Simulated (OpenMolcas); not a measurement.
# Tc³⁺ among point charges: CASSCF and CASPT2 levels and susceptibility, part 2 of 2

Aim: the splitting of the states of Tc³⁺ in the field of 3 point charges, its lowest levels with spin-orbit coupling and its magnetic susceptibility.

OpenMolcas 26.06; ANO-RCC-VDZP, DKH2, active space 4 electrons in 5 orbitals (4d), orbitals: per spin and parity. Surroundings: 3 point charges of -1 e arranged as a planar triangle (D3h), 2.33 Å from the ion. The steps go on from the part before.

### 7 CASPT2: IPEA 0.25, imaginary shift 0.1 (closed shells correlated: 4s 4p)

a.inp

```
>>> COPY JOB001 $Project.JobIph
&CASPT2
Multistate=5 1 2 3 4 5
NoMult
Frozen=14
IPEA=0.25
Imaginary=0.1
MaxIter=60
WThr=0.0 0.3 0.05
PrWF=0.5
NoMix
>>> COPY JOB002 $Project.JobIph
&CASPT2
Multistate=45 1 2 3 4 5 6 7 8 9 10 11 12 13 14 15 16 17 18 19 20 21 22
23 24 25 26 27 28 29 30 31 32 33 34 35 36 37 38 39 40 41 42 43 44 45
NoMult
Frozen=14
IPEA=0.25
Imaginary=0.1
MaxIter=60
WThr=0.0 0.3 0.05
PrWF=0.5
NoMix
>>> COPY JOB003 $Project.JobIph
&CASPT2
Multistate=50 1 2 3 4 5 6 7 8 9 10 11 12 13 14 15 16 17 18 19 20 21 22
23 24 25 26 27 28 29 30 31 32 33 34 35 36 37 38 39 40 41 42 43 44 45 46
47 48 49 50
NoMult
Frozen=14
IPEA=0.25
Imaginary=0.1
MaxIter=60
WThr=0.0 0.3 0.05
PrWF=0.5
NoMix
```

Command:

```
$ OMP_NUM_THREADS=1 MOLCAS_MEM=1689 MOLCAS_PROJECT=a pymolcas a.inp > a.log
```

Output:

```text
Orbital specifications:
      -----------------------

      Symmetry species                           1
                                                 a
      Frozen orbitals                           14
      Inactive orbitals                          4
      Active orbitals                            5
      Secondary orbitals                        20
      Deleted orbitals                           0
      Number of basis functions                 43
Type of calculation                        SS-CASPT2
      Fock operator                              state-specific
      IPEA shift                                 0.25
      Real shift                                 0.00
      Imaginary shift                            0.10
      The input orbitals will be transformed to quasi-canonical
Reference energy:       -4282.7511227489
      E2 (Non-variational):      -0.2121119877
      Shift correction:          -0.0001177413
      E2 (Variational):          -0.2122297290
      Total energy:           -4282.9633524778
      Residual norm:              0.0000001917
      Reference weight:           0.95406
      Contributions to the CASPT2 correlation energy
      Active & Virtual Only:         -0.0301823157
      One Inactive Excited:          -0.1042078288
      Two Inactive Excited:          -0.0777218431
Reference energy:       -4282.7511227474
      E2 (Non-variational):      -0.2131661735
      Shift correction:          -0.0001205506
      E2 (Variational):          -0.2132867241
      Total energy:           -4282.9644094714
      Residual norm:              0.0000002449
      Reference weight:           0.95351
      Contributions to the CASPT2 correlation energy
      Active & Virtual Only:         -0.0306729773
      One Inactive Excited:          -0.1047388323
      Two Inactive Excited:          -0.0777543638
::    CASPT2 Root  1     Total energy:  -4282.96335248
::    CASPT2 Root  2     Total energy:  -4282.96440947
::    CASPT2 Root  3     Total energy:  -4282.94234738
::    CASPT2 Root  4     Total energy:  -4282.94234731
::    CASPT2 Root  5     Total energy:  -4282.93825556
Orbital specifications:
      -----------------------

      Symmetry species                           1
                                                 a
      Frozen orbitals                           14
      Inactive orbitals                          4
      Active orbitals                            5
      Secondary orbitals                        20
      Deleted orbitals                           0
      Number of basis functions                 43
Type of calculation                        SS-CASPT2
      Fock operator                              state-specific
      IPEA shift                                 0.25
      Real shift                                 0.00
      Imaginary shift                            0.10
      The input orbitals will be transformed to quasi-canonical
Reference energy:       -4282.6665923753
      E2 (Non-variational):      -0.2174672599
      Shift correction:          -0.0001320094
      E2 (Variational):          -0.2175992693
      Total energy:           -4282.8841916446
      Residual norm:              0.0000001828
      Reference weight:           0.95174
      Contributions to the CASPT2 correlation energy
      Active & Virtual Only:         -0.0294944295
      One Inactive Excited:          -0.1128151959
      Two Inactive Excited:          -0.0751576345
Reference energy:       -4282.6665646157
      E2 (Non-variational):      -0.2174846786
      Shift correction:          -0.0001323121
      E2 (Variational):          -0.2176169907
      Total energy:           -4282.8841816064
      Residual norm:              0.0000001823
      Reference weight:           0.95173
      Contributions to the CASPT2 correlation energy
      Active & Virtual Only:         -0.0295099538
      One Inactive Excited:          -0.1128128761
      Two Inactive Excited:          -0.0751618487
::    CASPT2 Root  1     Total energy:  -4282.88419164
::    CASPT2 Root  2     Total energy:  -4282.88418161
::    CASPT2 Root  3     Total energy:  -4282.88322116
::    CASPT2 Root  4     Total energy:  -4282.88331528
::    CASPT2 Root  5     Total energy:  -4282.88403543
::    CASPT2 Root  6     Total energy:  -4282.88403521
::    CASPT2 Root  7     Total energy:  -4282.88321779
::    CASPT2 Root  8     Total energy:  -4282.88211023
::    CASPT2 Root  9     Total energy:  -4282.88216558
::    CASPT2 Root 10     Total energy:  -4282.87738627
::    CASPT2 Root 11     Total energy:  -4282.87740320
::    CASPT2 Root 12     Total energy:  -4282.87572508
::    CASPT2 Root 13     Total energy:  -4282.86835309
::    CASPT2 Root 14     Total energy:  -4282.86835325
::    CASPT2 Root 15     Total energy:  -4282.87425410
::    CASPT2 Root 16     Total energy:  -4282.87418092
::    CASPT2 Root 17     Total energy:  -4282.87403708
::    CASPT2 Root 18     Total energy:  -4282.87400393
::    CASPT2 Root 19     Total energy:  -4282.86879820
::    CASPT2 Root 20     Total energy:  -4282.86880006
::    CASPT2 Root 21     Total energy:  -4282.86689973
::    CASPT2 Root 22     Total energy:  -4282.86536729
::    CASPT2 Root 23     Total energy:  -4282.86240577
::    CASPT2 Root 24     Total energy:  -4282.86240576
::    CASPT2 Root 25     Total energy:  -4282.86086449
::    CASPT2 Root 26     Total energy:  -4282.86075787
::    CASPT2 Root 27     Total energy:  -4282.85505137
::    CASPT2 Root 28     Total energy:  -4282.85524072
::    CASPT2 Root 29     Total energy:  -4282.85427434
::    CASPT2 Root 30     Total energy:  -4282.85422991
Orbital specifications:
      -----------------------

      Symmetry species                           1
                                                 a
      Frozen orbitals                           14
      Inactive orbitals                          4
      Active orbitals                            5
      Secondary orbitals                        20
      Deleted orbitals                           0
      Number of basis functions                 43
Type of calculation                        SS-CASPT2
      Fock operator                              state-specific
      IPEA shift                                 0.25
      Real shift                                 0.00
      Imaginary shift                            0.10
      The input orbitals will be transformed to quasi-canonical
Reference energy:       -4282.6324631153
      E2 (Non-variational):      -0.2180738060
      Shift correction:          -0.0001329308
      E2 (Variational):          -0.2182067368
      Total energy:           -4282.8506698521
      Residual norm:              0.0000000954
      Reference weight:           0.95157
      Contributions to the CASPT2 correlation energy
      Active & Virtual Only:         -0.0276957566
      One Inactive Excited:          -0.1178770717
      Two Inactive Excited:          -0.0725009777
Reference energy:       -4282.6313607524
      E2 (Non-variational):      -0.2187584377
      Shift correction:          -0.0001351988
      E2 (Variational):          -0.2188936366
      Total energy:           -4282.8502543890
      Residual norm:              0.0000001010
      Reference weight:           0.95131
      Contributions to the CASPT2 correlation energy
      Active & Virtual Only:         -0.0277400522
      One Inactive Excited:          -0.1183633035
      Two Inactive Excited:          -0.0726550821
::    CASPT2 Root  1     Total energy:  -4282.85066985
::    CASPT2 Root  2     Total energy:  -4282.85025439
::    CASPT2 Root  3     Total energy:  -4282.85025696
::    CASPT2 Root  4     Total energy:  -4282.84742042
::    CASPT2 Root  5     Total energy:  -4282.84735181
::    CASPT2 Root  6     Total energy:  -4282.84625836
::    CASPT2 Root  7     Total energy:  -4282.84627393
::    CASPT2 Root  8     Total energy:  -4282.84707542
::    CASPT2 Root  9     Total energy:  -4282.84709944
::    CASPT2 Root 10     Total energy:  -4282.83994840
::    CASPT2 Root 11     Total energy:  -4282.83991587
::    CASPT2 Root 12     Total energy:  -4282.84222889
::    CASPT2 Root 13     Total energy:  -4282.83074388
::    CASPT2 Root 14     Total energy:  -4282.83078473
::    CASPT2 Root 15     Total energy:  -4282.83881658
::    CASPT2 Root 16     Total energy:  -4282.83899582
::    CASPT2 Root 17     Total energy:  -4282.83081273
::    CASPT2 Root 18     Total energy:  -4282.83081191
::    CASPT2 Root 19     Total energy:  -4282.83869128
::    CASPT2 Root 20     Total energy:  -4282.83871098
::    CASPT2 Root 21     Total energy:  -4282.82656899
::    CASPT2 Root 22     Total energy:  -4282.82622008
::    CASPT2 Root 23     Total energy:  -4282.82974230
::    CASPT2 Root 24     Total energy:  -4282.81812495
::    CASPT2 Root 25     Total energy:  -4282.81812391
::    CASPT2 Root 26     Total energy:  -4282.81557030
::    CASPT2 Root 27     Total energy:  -4282.81551816
::    CASPT2 Root 28     Total energy:  -4282.81290876
::    CASPT2 Root 29     Total energy:  -4282.80967801
::    CASPT2 Root 30     Total energy:  -4282.80264488
```

Time for this run: 7.8 s (1 thread of Intel Xeon Platinum 8488C (Sapphire Rapids), shared host).

SS-CASPT2: lowest energy less the reference's lowest, -0.2128 hartree; reference weights 0.940 to 0.954.

States without spin-orbit coupling:

```csv
state,degeneracy,E (cm-1),free-ion L (%)
5E,2,0,D (100)
5E,2,4726,D (100)
5A1,1,5624,D (100)
3A2,1,17490,H (81)
3A1,1,17492,H (81)
3E,2,17524,H (81)
3E,2,17692,H (84)
3A2,1,17704,H (85)
3E,2,17941,H (77)
3E,2,18982,P (50)
3A2,1,19348,P (80)
3E,2,19679,F (86)
3A2,1,19718,F (95)
3A1,1,19726,F (95)
3E,2,20868,G (51)
3E,2,20966,H (100)
3A1,1,21285,G (86)
3A2,1,21621,F (75)
3E,2,22271,F (40)
3E,2,22621,G (79)
3E,2,23865,G (77)
3A1,1,24056,G (77)
3A2,1,24066,G (77)
1A1,1,24847,I (97)
```

With spin-orbit coupling:

```tsv
E (cm-1)	Degeneracy	Label	2S+1	g
0	1	A1	5	
14	1	A2	5	
550	2	E	5	0.00 0.00 0.03
1090	2	E	5	0.00 0.00 4.03
1620	2		5	0.00 0.00 8.01
2140	2	E	5	0.00 0.00 11.98
4910	1	A1	5	
4960	2	E	5	0.00 0.00 4.92
5680	1	A2	5	
5700	2	E	5	0.00 0.00 3.28
5810	2	E	5	0.00 0.00 6.50
6400	2		5	0.00 0.00 9.97
7110	2	E	5	0.00 0.00 7.45
7280	2	E	5	0.00 0.00 3.75
7330	1	A1	5	
17300	1	A1	3	
17460	2	E	3	0.00 0.00 2.32
17630	2	E	3	0.00 0.00 0.93
17860	1	A1	3	
17860	1	A2	3	
17930	1	A1	3	
18160	1	A2	3	
18380	2	E	3	0.00 0.00 2.36
18510	1	A1	3
```

Powder χT (cm³ K/mol): 0.10 at 2 K, 0.25 at 5 K, 0.40 at 10 K, 0.50 at 20 K, 0.60 at 50 K, 0.72 at 100 K, 0.84 at 150 K, 0.94 at 200 K, 1.04 at 250 K, 1.13 at 300 K.

### 8 The methods side by side

A. CASSCF
B. SS-CASPT2, IPEA 0.25, imaginary shift 0.1 (closed shells correlated: 4s 4p)

```csv
method,ground state,first state of that spin (cm-1),first gap with spin-orbit (cm-1),χT at 300 K
A,5E,5E 4590,11.6,1.14
B,5E,5E 4726,14.0,1.13
```

### 9 Summary of results

This closing draws on all 2 parts.

```
                                            quantity                                                                        value
                                              method  SS-CASPT2, IPEA 0.25, imaginary shift 0.1 (closed shells correlated: 4s 4p)
                              spin-free ground state                                               5E, 2-fold in its orbital part
first state of the same spin within the active space                                                              5E at 4730 cm⁻¹
                                        lowest level                                                                    1-fold A1
                                          next level                                                                    14.0 cm⁻¹
                                         χT at 300 K                                                               1.13 cm³ K/mol
                           effective moment at 300 K                                                                      3.01 μB
```

Cost by method:

```csv
method,time of its own steps,time with the reference
A. CASSCF,25 s,25 s
"B. SS-CASPT2, IPEA 0.25, imaginary shift 0.1, +4s 4p",7.8 s,33 s
```

Times are of one thread on a shared host.

The spin-free ground state (5E) comes to 100 % from free-ion D terms and keeps the highest spin of the shell. χT at 300 K is 1.13, against 3.01 cm³ K/mol for the spin alone, so spin-orbit coupling lowers it. An active space of the d shell alone favours high spin; real ions in strong fields can be low spin. CASPT2 does not keep the components of a term degenerate, and the means are used. The field of point charges can differ much from that of real complexes. With metal d orbitals alone active, the gaps between spin states are rough; where two lie within a few thousand cm-1, their order is open. This is an electrostatic model: the charges have no orbitals.
